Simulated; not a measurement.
**Si: energy over volume and cell shape**

How does the energy of Si (Ia-3, No. 206; 8 atoms in the cell) change over two coordinates at once? A grid of runs gives the map.

Program: an electronic-structure code. Level of theory: DFT PBE, scalar-relativistic, plane waves, PAW. These are calculated values, not measurements.

15 further runs of the same task are left out: 15 set aside as unsound or not needed.

### 1 The starting structure

The structure is cubic, space group Ia-3 (No. 206). Conventional cell: a = 6.622 Å, b = 6.622 Å, c = 6.622 Å, α = 90.00°, β = 90.00°, γ = 90.00°. Si (site symmetry 3) is surrounded by 4 Si at 2.36 to 2.38 Å.

As a file:

```cif
data_structure
_symmetry_space_group_name_H-M 'P 1'
_symmetry_Int_Tables_number 1
_cell_length_a 5.7346
_cell_length_b 5.7346
_cell_length_c 5.7346
_cell_angle_alpha 109.471
_cell_angle_beta 109.471
_cell_angle_gamma 109.471
_cell_volume 145.18
loop_
_atom_site_label
_atom_site_type_symbol
_atom_site_fract_x
_atom_site_fract_y
_atom_site_fract_z
_atom_site_occupancy
Si1 Si 0.20600 0.20600 0.20600 1
Si2 Si 0.50000 0.00000 0.29400 1
Si3 Si 0.29400 0.50000 0.00000 1
Si4 Si 0.00000 0.29400 0.50000 1
Si5 Si 0.79400 0.79400 0.79400 1
Si6 Si 0.50000 0.00000 0.70600 1
Si7 Si 0.70600 0.50000 0.00000 1
Si8 Si 0.00000 0.70600 0.50000 1
```

The structure comes from the Crystallography Open Database.

### 2 Probe: one point at the start

Contents of input.yaml:

```yaml
crystal:
  lattice:
    - [-3.3109, 3.3109, 3.3109]
    - [3.3109, -3.3109, 3.3109]
    - [3.3109, 3.3109, -3.3109]
  atoms:
    - { symbol: Si, position: [0.206, 0.206, 0.206] }
    - { symbol: Si, position: [0.5, 0.0, 0.294] }
    - { symbol: Si, position: [0.294, 0.5, 0.0] }
    - { symbol: Si, position: [0.0, 0.294, 0.5] }
    - { symbol: Si, position: [0.794, 0.794, 0.794] }
    - { symbol: Si, position: [0.5, 0.0, 0.706] }
    - { symbol: Si, position: [0.706, 0.5, 0.0] }
    - { symbol: Si, position: [0.0, 0.706, 0.5] }
basis:
  ecutwfc: 420
kpoints:
  mp_grid: { grid: [4, 4, 4] }
hamiltonian:
  xc: pbe
  pseudopotentials: { kind: paw, paw: { folder: soft_1 } }
scf:
  occupations: { method: gaussian, width: 0.1 }
output:
  forces: true
  stress: true
  eigenvalues: true
```

Started as:

```sh
$ dft run input.yaml --threads 4 --pin off --max-ram 8192MiB --backend cpu --events-out ev --progress --plain --runs-dir out
```

The log of the run (excerpt; [...] marks lines left out):

```text
[...]
SCF converged after 7 iterations
Free energy (F): -5085.209045 eV
[...]
E sigma→0 (E₀):  -5085.205587 eV
Entropy (-TS):   -0.006914 eV (-0.864 meV/atom)
Fermi energy:    7.723656 eV
[...]
--- Forces (eV/Å), atoms counted from 1 ---
  atom   1  Si    -0.09759752    -0.09759752    -0.09759752
  atom   2  Si     0.09759752     0.09759752    -0.09759752
  atom   3  Si    -0.09759752     0.09759752     0.09759752
  atom   4  Si     0.09759752    -0.09759752     0.09759752
  atom   5  Si     0.09759752     0.09759752     0.09759752
  atom   6  Si    -0.09759752    -0.09759752     0.09759752
  atom   7  Si     0.09759752    -0.09759752    -0.09759752
  atom   8  Si    -0.09759752     0.09759752    -0.09759752
[...]
--- Stress (GPa, compression-positive) ---
        0.941165       0.000000      -0.000000
        0.000000       0.941165      -0.000000
       -0.000000       0.000000       0.941165
  P = ⅓ Tr σ = 0.9412 GPa (9.412 kbar)
--- Band table (eV; the first three rows and the last of 8) ---
  k-point 0: bands = ["-5.1133", "-0.7692", "-0.3176", "-0.3176", "-0.3176", "1.1365", "1.1365", "1.1365", "2.6220", "2.6220", "3.4797", "3.4797", "3.4797", "6.1170", "6.1170", "6.8300", "9.3735", "9.3736", "9.3736", "11.3670", "11.3670", "11.3670", "12.9648", "12.9648"]
[...]
```

It took 1.3 s on 4 threads of Intel Xeon Platinum 8488C (Sapphire Rapids), shared host; peak memory 0.45 GiB.

Read-out: pressure 0.9 GPa, largest force 0.17 eV/Å, gap on this mesh none (metal). By this gap the next run takes a mesh of 8×8×8.

### 3 Full relaxation

input.yaml, as its differences from that of step 2:

```diff
@@ -17,3 +17,3 @@
 kpoints:
-  mp_grid: { grid: [4, 4, 4] }
+  mp_grid: { grid: [8, 8, 8] }
 hamiltonian:
@@ -27 +27,10 @@
   eigenvalues: true
+  write_density: true
+  write_potential: true
+  elf: true
+  volumetric_format: npy
+relax:
+  adjacent_minimum: "off"
+  f_tol: 0.005
+  max_steps: 80
+  cell: { stress_tol: 0.05 }
```

Started as:

```sh
$ dft run input.yaml --threads 4 --pin off --max-ram 8192MiB --backend cpu --events-out ev --progress --plain --runs-dir out
```

The log of the run:

```text
Warning: RAYON_NUM_THREADS=4 ignored (pool sized by the plan → 4); use --threads N
Engine: dft, x86_64-unknown-linux-gnu
Pseudopotentials: kind: paw
Pseudopotential: Si, paw, valence charge 4, recommended cutoff 420 eV (normal), <dir>
Functional definition: PBE
  parameter kappa = 0.804
  parameter beta = 0.06672455060314922
  exchange = pbe_x(kappa = kappa, mu = beta*pi^2/3)
  correlation = pbe_c(beta = beta)
Crystal: 8 atoms, lattice volume = 145.177 Å³
Basis set: ecut = 420 eV, 2899 PW (Γ), exchange–correlation on 80×80×80 points (8 copies of the dense FFT grid, shifted against one another)
Bands: 24, of which v1, the nominal top of the filled ones, is band 16 counted from 1 (15 counted from 0)
Symmetry: 24 space group operations
Space group: Ia-3 (ITA 206), of the structure as read, at distance tolerance 5.3e-5 Å
k-points: 35 of 512
Non-local potential: Si, projectors of the file, l = 0: 2, l = 1: 2, l = 2: 1
PAW form: soft (Blöchl's): semilocal exchange-correlation on the pseudo side does not see the compensation charge
PAW one-centre angular grid: Si, 110 points (default); XC on 64 Gauss nodes
Initial density: superposition of atomic densities (chi_scale 0.1, normalization cell)
Initial wavefunctions: pseudopotential atomic-orbital guess
Functional: x = pbe(κ = 0.804, μ = 0.2195149727645171), c = pbe(β = 0.06672455060314922)
SCF iter   1: F=—  HF=-5085.809912 eV  |F-HF|=—  |Δ(HF+E_count)|=         —  Δρ=4.52e-2  dr2=2.68e0  ethr=3.10e-3  ⟨swp⟩=8.3  Hψ=5588  notcnv=0
preconditioner: auto → Resta (q_TF=auto, 2.120 Å⁻¹)  ε∞=5.9  [insulator: Δε(μ)=0.188 eV  Ē_g=7.879 eV  σ=0.100 eV  W_gap=0.71  n_scr=18 (ndim 8)  ℏωp=17.4 eV  f_vac=0.000  D(μ)=0.24/eV (n_scr^D=0)  ε∞_Penn≈5.9]
SCF iter   2: F=—  HF=-5085.378344 eV  |F-HF|=—  |Δ(HF+E_count)|=   4.32e-1  Δρ=2.56e-2  dr2=8.34e-1  ethr=3.10e-3  ⟨swp⟩=1.0  Hψ=1120  notcnv=0  defer=1
SCF iter   3: F=—  HF=-5085.214187 eV  |F-HF|=—  |Δ(HF+E_count)|=   1.64e-1  Δρ=1.96e-3  dr2=6.20e-3  ethr=2.61e-3  ⟨swp⟩=3.0  Hψ=1446  notcnv=0  defer=11
SCF iter   4: F=—  HF=-5085.215165 eV  |F-HF|=—  |Δ(HF+E_count)|=   9.79e-4  Δρ=4.46e-4  dr2=4.99e-4  ethr=1.94e-5  ⟨swp⟩=2.0  Hψ=1341  notcnv=0  defer=72
SCF iter   5: F=—  HF=-5085.215068 eV  |F-HF|=—  |Δ(HF+E_count)|=   9.76e-5  Δρ=9.97e-5  dr2=1.37e-5  ethr=1.56e-6  ⟨swp⟩=3.0  Hψ=1353  notcnv=0  defer=72
SCF iter   6: F=—  HF=-5085.215033 eV  |F-HF|=—  |Δ(HF+E_count)|=   3.43e-5  Δρ=1.28e-5  dr2=2.14e-7  ethr=4.28e-8  ⟨swp⟩=2.0  Hψ=1391  notcnv=0  defer=72
SCF iter   7: F=-5085.215033 eV  HF=-5085.215033 eV  |F-HF|=5.36e-10  |Δ(HF+E_count)|=   6.61e-8  Δρ=1.07e-6  dr2=1.10e-9  ethr=3.13e-10  ⟨swp⟩=16.3  Hψ=6666  notcnv=0
SCF 1 converged in 7 iterations: F = -5085.215033 eV  dr2 = 1.10e-9
relax step   1: F+E_penalty+E_count = -5085.21503330 eV  Δ(F+E_penalty+E_count) = +0.000e0 eV  max|allowed force component| = 1.040e-1 eV/Å  Δτ_max = 0.0000 Å  P = +0.948 GPa  Ω = 145.177 Å³  (7 SCF iters, dr2 threshold 1.00e-7 eV, accepted)
Crystal: 8 atoms, lattice volume = 146.779 Å³
Initial density: handed on by an earlier stage of this run
Initial wavefunctions: those handed on with the density
iter 1 solved again at ethr=2.98e-6 eV; its pass at ethr=3.10e-3 eV (dr2=9.53e-4 eV) is discarded
SCF iter   1: F=—  HF=-5085.231492 eV  |F-HF|=—  |Δ(HF+E_count)|=         —  Δρ=9.27e-4  dr2=1.24e-3  ethr=2.98e-6  ⟨swp⟩=2.6  Hψ=5232  notcnv=0
preconditioner: auto → Kerker (q_TF=auto, 2.117 Å⁻¹)  [metal: Δε(μ)=0.091 eV  Ē_g=7.739 eV  σ=0.100 eV  W_gap=0.42  n_scr=18 (ndim 8)  ℏωp=17.3 eV  f_vac=0.000  D(μ)=0.89/eV (n_scr^D=0)]
SCF iter   2: F=—  HF=-5085.231228 eV  |F-HF|=—  |Δ(HF+E_count)|=   2.64e-4  Δρ=5.33e-4  dr2=3.99e-4  ethr=2.98e-6  ⟨swp⟩=1.0  Hψ=840  notcnv=0
SCF iter   3: F=—  HF=-5085.231089 eV  |F-HF|=—  |Δ(HF+E_count)|=   1.39e-4  Δρ=3.99e-5  dr2=2.37e-6  ethr=1.25e-6  ⟨swp⟩=2.9  Hψ=1401  notcnv=0
SCF iter   4: F=-5085.231090 eV  HF=-5085.231090 eV  |F-HF|=2.51e-8  |Δ(HF+E_count)|=   3.76e-7  Δρ=6.59e-6  dr2=7.08e-8  ethr=2.50e-9  ⟨swp⟩=12.7  Hψ=6872  notcnv=0
SCF 2 converged in 4 iterations: F = -5085.231090 eV  dr2 = 7.08e-8
relax step   2: F+E_penalty+E_count = -5085.23108976 eV  Δ(F+E_penalty+E_count) = -1.606e-2 eV  max|allowed force component| = 6.125e-2 eV/Å  Δτ_max = 0.0090 Å  P = +0.199 GPa  Ω = 146.779 Å³  energy of the carried Pulay correction = -3.054e-5 eV  (4 SCF iters, dr2 threshold 8.00e-7 eV, accepted)
Crystal: 8 atoms, lattice volume = 147.571 Å³
iter 1 solved again at ethr=4.30e-6 eV; its pass at ethr=3.10e-3 eV (dr2=1.38e-3 eV) is discarded
SCF iter   1: F=—  HF=-5085.235987 eV  |F-HF|=—  |Δ(HF+E_count)|=         —  Δρ=1.02e-3  dr2=1.75e-3  ethr=4.30e-6  ⟨swp⟩=3.2  Hψ=5335  notcnv=0
preconditioner: auto → Kerker (q_TF=auto, 2.115 Å⁻¹)  [metal: Δε(μ)=0.120 eV  Ē_g=7.729 eV  σ=0.100 eV  W_gap=0.46  n_scr=18 (ndim 8)  ℏωp=17.3 eV  f_vac=0.000  D(μ)=0.71/eV (n_scr^D=0)]
SCF iter   2: F=—  HF=-5085.235605 eV  |F-HF|=—  |Δ(HF+E_count)|=   3.82e-4  Δρ=5.72e-4  dr2=5.43e-4  ethr=4.30e-6  ⟨swp⟩=1.0  Hψ=840  notcnv=0
SCF iter   3: F=—  HF=-5085.235459 eV  |F-HF|=—  |Δ(HF+E_count)|=   1.46e-4  Δρ=4.78e-5  dr2=2.63e-6  ethr=1.70e-6  ⟨swp⟩=2.8  Hψ=1359  notcnv=0
SCF iter   4: F=—  HF=-5085.235425 eV  |F-HF|=—  |Δ(HF+E_count)|=   3.42e-5  Δρ=1.16e-5  dr2=2.53e-7  ethr=7.33e-10  ⟨swp⟩=13.0  Hψ=6953  notcnv=0
SCF iter   5: F=-5085.235425 eV  HF=-5085.235425 eV  |F-HF|=7.47e-10  |Δ(HF+E_count)|=   2.54e-8  Δρ=1.57e-6  dr2=5.23e-9  ethr=7.33e-10  ⟨swp⟩=8.8  Hψ=4858  notcnv=0
SCF 3 converged in 5 iterations: F = -5085.235425 eV  dr2 = 5.23e-9
relax step   3: F+E_penalty+E_count = -5085.23542475 eV  Δ(F+E_penalty+E_count) = -4.335e-3 eV  max|allowed force component| = 1.095e-2 eV/Å  Δτ_max = 0.0102 Å  P = +0.080 GPa  Ω = 147.571 Å³  energy of the carried Pulay correction = -4.552e-5 eV  (5 SCF iters, dr2 threshold 2.34e-7 eV, accepted)
Crystal: 8 atoms, lattice volume = 147.643 Å³
iter 1 solved again at ethr=1.05e-7 eV; its pass at ethr=3.10e-3 eV (dr2=3.36e-5 eV) is discarded
SCF iter   1: F=—  HF=-5085.235568 eV  |F-HF|=—  |Δ(HF+E_count)|=         —  Δρ=1.44e-4  dr2=4.15e-5  ethr=1.05e-7  ⟨swp⟩=3.0  Hψ=4917  notcnv=0
preconditioner: auto → Resta (q_TF=auto, 2.115 Å⁻¹)  ε∞=6.0  [insulator: Δε(μ)=0.126 eV  Ē_g=7.724 eV  σ=0.100 eV  W_gap=0.52  n_scr=18 (ndim 8)  ℏωp=17.3 eV  f_vac=0.000  D(μ)=0.76/eV (n_scr^D=0)  ε∞_Penn≈6.0]
SCF iter   2: F=—  HF=-5085.235525 eV  |F-HF|=—  |Δ(HF+E_count)|=   4.24e-5  Δρ=7.24e-5  dr2=9.87e-6  ethr=1.05e-7  ⟨swp⟩=1.7  Hψ=1083  notcnv=0
SCF iter   3: F=—  HF=-5085.235522 eV  |F-HF|=—  |Δ(HF+E_count)|=   3.59e-6  Δρ=8.00e-6  dr2=8.69e-8  ethr=3.08e-8  ⟨swp⟩=2.8  Hψ=1362  notcnv=0
SCF iter   4: F=-5085.235522 eV  HF=-5085.235522 eV  |F-HF|=8.83e-10  |Δ(HF+E_count)|=   2.49e-8  Δρ=9.43e-7  dr2=2.31e-9  ethr=5.06e-11  ⟨swp⟩=9.6  Hψ=5599  notcnv=0
SCF 4 converged in 4 iterations: F = -5085.235522 eV  dr2 = 2.31e-9
relax step   4: F+E_penalty+E_count = -5085.23552186 eV  Δ(F+E_penalty+E_count) = -9.711e-5 eV  max|allowed force component| = 9.812e-4 eV/Å  Δτ_max = 0.0012 Å  P = -0.015 GPa  Ω = 147.643 Å³  energy of the carried Pulay correction = -4.687e-5 eV  (4 SCF iters, dr2 threshold 1.62e-8 eV, accepted)
Initial wavefunctions: pseudopotential atomic-orbital guess (no wavefunctions were taken with the density)
iter 1 solved again at ethr=9.80e-8 eV; its pass at ethr=3.10e-3 eV (dr2=3.14e-5 eV) is discarded
SCF iter   1: F=—  HF=-5085.235599 eV  |F-HF|=—  |Δ(HF+E_count)|=         —  Δρ=4.92e-6  dr2=4.08e-9  ethr=9.80e-8  ⟨swp⟩=3.4  Hψ=7937  notcnv=0
eigensolver tolerance schedule: the retry pair's looser diagonalisation over-reported the residual by 7685.33 of it (diagonalisation noise at 0.32 of the residual, at the tolerance the schedule requests for it); recorded, not acted on — ethr = c·dr2/N_el stays at c = 1.0e-1
SCF iter   2: F=—  HF=-5085.235566 eV  |F-HF|=—  |Δ(HF+E_count)|=   3.31e-5  Δρ=2.49e-6  dr2=8.56e-10  ethr=1.28e-11  ⟨swp⟩=3.4  Hψ=1931  notcnv=0
SCF iter   3: F=-5085.235566 eV  HF=-5085.235566 eV  |F-HF|=7.56e-10  |Δ(HF+E_count)|=   5.55e-8  Δρ=3.32e-7  dr2=3.95e-11  ethr=1.00e-12  ⟨swp⟩=7.7  Hψ=5513  notcnv=0
SCF 5 converged in 3 iterations: F = -5085.235566 eV  dr2 = 3.95e-11
relax step   5: F+E_penalty+E_count = -5085.23556587 eV  Δ(F+E_penalty+E_count) = -4.400e-5 eV  max|allowed force component| = 9.941e-4 eV/Å  Δτ_max = 0.0000 Å  P = -0.015 GPa  Ω = 147.643 Å³  stress off target by 1.49e-2 GPa  SCF on the basis re-selected at this cell (its energy is not comparable with the rows above)  (3 SCF iters)
basis re-selected at this cell: Δ(F+E_penalty+E_count) = -4.400e-5 eV, ΔP = -0.000 GPa vs the last step (what re-selecting the basis moved, of the pressure what is left beyond the Pulay correction that the steps carried, after the strain that the cell walked since its last selection, with what the two solves' SCF thresholds leave and, on support functions, any second-order correction that the steps lacked; it is no measure of the basis error at this ecutwfc). This SCF's stress stands 1.49e-2 GPa from its target on what of the cell is left free (relax.cell.stress_tol is 5.00e-2 GPa) and its largest allowed force component is 9.94e-4 eV/Å (relax.f_tol is 5.00e-3 eV/Å): within both
SCF converged after 3 iterations
Free energy (F): -5085.235566 eV
Harris-Foulkes:  -5085.235566 eV  (|F-HF|=7.56e-10)
Internal energy: -5085.231786 eV  (E = F + TS)
E sigma→0 (E₀):  -5085.233676 eV
Entropy (-TS):   -0.003780 eV (-0.472 meV/atom)
Fermi energy:    7.433789 eV
--- Per-component energies (eV) ---
  E_band       = 66.057824
  E_kinetic    = 323.137777
  E_local      = -120.782672  (includes V_loc(G=0)·N_el)
  E_nonlocal   = 180.686688
  E_hartree    = 38.095199
  E_xc         = -450.910407
  E_vxc        = -381.152116  (∫ρ·V_xc dr)
  E_paw        = -4091.735312  (= ΣΔE_a)
  E_vpaw       = -12.022602  (= ΣTr[D̂ρ^β])
  E_aug_tail   = 0.000304  (compensation charges beyond the density's cutoff)
  E_ewald      = -963.723362
  E_smearing   = -0.003780  (= −TS)
  E_closure    = -0.000000  (closes the sum)
  Σ components = -5085.235566   (vs F -5085.235566, Δ=0.00e0)
--- Forces (eV/Å), atoms counted from 1 ---
  atom   1  Si    -0.00099406    -0.00099406    -0.00099406
  atom   2  Si     0.00099406     0.00099406    -0.00099406
  atom   3  Si    -0.00099406     0.00099406     0.00099406
  atom   4  Si     0.00099406    -0.00099406     0.00099406
  atom   5  Si     0.00099406     0.00099406     0.00099406
  atom   6  Si    -0.00099406    -0.00099406     0.00099406
  atom   7  Si     0.00099406    -0.00099406    -0.00099406
  atom   8  Si    -0.00099406     0.00099406    -0.00099406
  max |Σ_I F_I| component: 2.45e-17 eV/Å
--- Stress (GPa, compression-positive) ---
       -0.014905       0.000000       0.000000
        0.000000      -0.014905      -0.000000
        0.000000       0.000000      -0.014905
  P = ⅓ Tr σ = -0.0149 GPa (-0.149 kbar)
--- Band table (eV; the first three rows and the last of 35) ---
  k-point 0: bands = ["-5.1942", "-0.8887", "-0.5367", "-0.5367", "-0.5367", "1.0125", "1.0125", "1.0125", "2.5056", "2.5056", "3.4026", "3.4026", "3.4026", "5.9831", "5.9831", "6.5785", "9.1139", "9.1139", "9.1139", "11.0975", "11.0975", "11.0975", "12.7779", "12.7779"]
  k-point 1: bands = ["-5.0993", "-1.2216", "-0.9018", "-0.7606", "-0.3340", "0.8674", "1.1902", "1.3844", "2.3894", "2.6908", "3.6736", "3.7578", "3.9261", "5.5484", "5.7425", "6.3781", "9.1808", "9.5799", "9.6630", "10.3731", "10.4502", "10.7563", "12.3070", "12.6806"]
  k-point 2: bands = ["-4.8159", "-2.0205", "-1.2800", "-1.1224", "-0.1228", "0.5796", "1.5238", "2.1391", "2.3699", "3.2499", "4.1861", "4.4993", "4.7951", "5.0481", "5.0767", "6.3815", "8.9042", "8.9371", "9.4637", "10.2030", "10.5720", "10.7383", "10.9155", "11.8034"]
  k-point 34: bands = ["-2.8029", "-2.8029", "-2.8029", "-1.3896", "-1.3896", "-1.3896", "2.2766", "3.8005", "3.8005", "3.8005", "4.8610", "4.8610", "4.8610", "6.8605", "7.5891", "7.5891", "7.5891", "10.1743", "10.2983", "10.2983", "10.2983", "10.3927", "10.3927", "10.3927"]
--- Relaxed structure (4 steps of the walk, 4 accepted, 1 SCFs on fresh bases) ---
  F+E_penalty+E_count = -5085.23556587 eV   max|allowed force component| = 9.941e-4 eV/Å   (the final SCF, on the basis selected at the relaxed cell)
  cell:  # Å, volume = 147.6431 Å³
    - [-3.3295414837712363, 3.3295414837712363, 3.3295414837712363]
    - [3.3295414837712363, -3.3295414837712363, 3.3295414837712363]
    - [3.3295414837712363, 3.3295414837712363, -3.3295414837712363]
  atoms:
    - { symbol: Si, position: [0.20285451147763955, 0.20285451147763955, 0.20285451147763955] }
    - { symbol: Si, position: [0.49999999999999994, 0.0, 0.2971454885223604] }
    - { symbol: Si, position: [0.2971454885223604, 0.49999999999999994, 0.0] }
    - { symbol: Si, position: [0.0, 0.2971454885223604, 0.49999999999999994] }
    - { symbol: Si, position: [0.7971454885223604, 0.7971454885223604, 0.7971454885223604] }
    - { symbol: Si, position: [0.5, 0.0, 0.7028545114776394] }
    - { symbol: Si, position: [0.7028545114776394, 0.5, 0.0] }
    - { symbol: Si, position: [0.0, 0.7028545114776394, 0.5] }
```

Wall time 12 s (4 threads of Intel Xeon Platinum 8488C (Sapphire Rapids), shared host); peak memory 0.55 GiB.

Relaxation path:

```
step  energy from step 1 (eV/cell)  largest force component (eV/Å)  pressure (GPa)  volume (Å³)
   1                        0.0000                          0.1040            0.95       145.18
   2                       -0.0161                          0.0612            0.20       146.78
   3                       -0.0204                          0.0110            0.08       147.57
   4                       -0.0205                          0.0010           -0.01       147.64
   5                       -0.0205                          0.0010           -0.01       147.64
```

Step 1 is the start. Step 5 repeats the geometry before it on a plane-wave basis chosen anew for that cell, so its energy need not be comparable with the rows above.

Lengths and angles in the start's conventional setting:

|  | before | after | change |
| --- | --- | --- | --- |
| a (Å) | 6.622 | 6.659 | +0.6 % |
| b (Å) | 6.622 | 6.659 | +0.6 % |
| c (Å) | 6.622 | 6.659 | +0.6 % |
| volume (Å³/atom) | 18.15 | 18.46 | +1.7 % |
| shortest distance (Å) | 2.363 | 2.340 | -1.0 % |
| space group (0.01 Å) | Ia-3 | Ia-3 | same |

The run keeps the 24 symmetry operations of the start, so it could not have lowered the symmetry.

Axes a, b and c in the maps are those of this run's conventional cell (a, b, c = 6.659, 6.659, 6.659 Å).

Density in a lattice plane of the grid's cell (edges 6.66 and 6.66 Å, at 0.101 of the third edge), which holds Si.

Ten even steps from ' ' (0.06 e/Å³) to '@' (0.52 e/Å³):
```
==++++++**##%%@@**----++##**--..        ....::==
::::::::--==**##==::::--**++--..        ....::::
....    ..::==++==----==++==::        ....::::::
::        ..::++********==::..        ..--====--
--..        ..--++****++--..        ..--++****++
==::..        ..--====--::        ..::++********
++==::        ....::::::....    ..::==++==----==
**++--..        ....::::::::::::--==**##==::::--
##**--..        ....::====++++++**##%%@@**----++
##++--..          ..--++####****%%@@@@@@%%****##
====::....        ..--**##++----**@@%%##**++++++
::::::....        ..--++**--::::==##**==--::::::
..::::::....        ::==++==----==++==::..    ..
::--====--..        ..::==********++::..        
--++****++--..        ..--++****++--..        ..
==********++::..        ::--====--..        ..::
++==----==++==::..    ....::::::....        ::==
**--::::==##**==--::::::::::::....        ..--++
##++----**@@%%##**++++++====::....        ..--**
####****%%@@@@@@%%****####++--..          ..--++
```
Columns run along the first of these edges and rows up along the second, over one cell in 24 and 20 even steps from the bottom left corner. Atoms in the plane (fractional): Si at (0.10, 0.10), Si at (0.40, 0.90), Si at (0.60, 0.40), Si at (0.90, 0.60).

ELF in the same plane.

Values, 12 rows by 12 columns:
```
0.56 0.48 0.66 0.86 0.51 0.42 0.54 0.52 0.14 0.09 0.22 0.44
0.33 0.13 0.25 0.64 0.54 0.45 0.46 0.33 0.08 0.18 0.51 0.56
0.51 0.13 0.08 0.45 0.80 0.80 0.51 0.13 0.08 0.45 0.80 0.80
0.46 0.33 0.08 0.18 0.52 0.56 0.33 0.13 0.25 0.64 0.54 0.45
0.54 0.52 0.14 0.09 0.22 0.44 0.56 0.48 0.66 0.86 0.51 0.42
0.76 0.57 0.19 0.09 0.19 0.57 0.76 0.49 0.79 0.94 0.79 0.49
0.56 0.44 0.22 0.09 0.14 0.52 0.54 0.42 0.51 0.86 0.66 0.48
0.33 0.56 0.52 0.18 0.08 0.33 0.46 0.45 0.54 0.64 0.25 0.13
0.51 0.80 0.80 0.45 0.08 0.13 0.51 0.80 0.80 0.45 0.08 0.13
0.46 0.45 0.54 0.64 0.25 0.13 0.33 0.56 0.51 0.18 0.08 0.33
0.54 0.42 0.51 0.86 0.66 0.48 0.56 0.44 0.22 0.09 0.14 0.52
0.76 0.49 0.79 0.94 0.78 0.49 0.76 0.57 0.19 0.09 0.19 0.57
```
Columns run along the first of these edges and rows up along the second, over one cell in 12 and 12 even steps from the bottom left corner. Atoms in the plane (fractional): Si at (0.10, 0.10), Si at (0.40, 0.90), Si at (0.60, 0.40), Si at (0.90, 0.60).

Both are smooth fields of the valence electrons: close to the nuclei they are not physical.

The highest ELF values outside the cores: 0.94 on the Si–Si line, 1.1 Å from Si.

(Continued in part 2 of 3.)
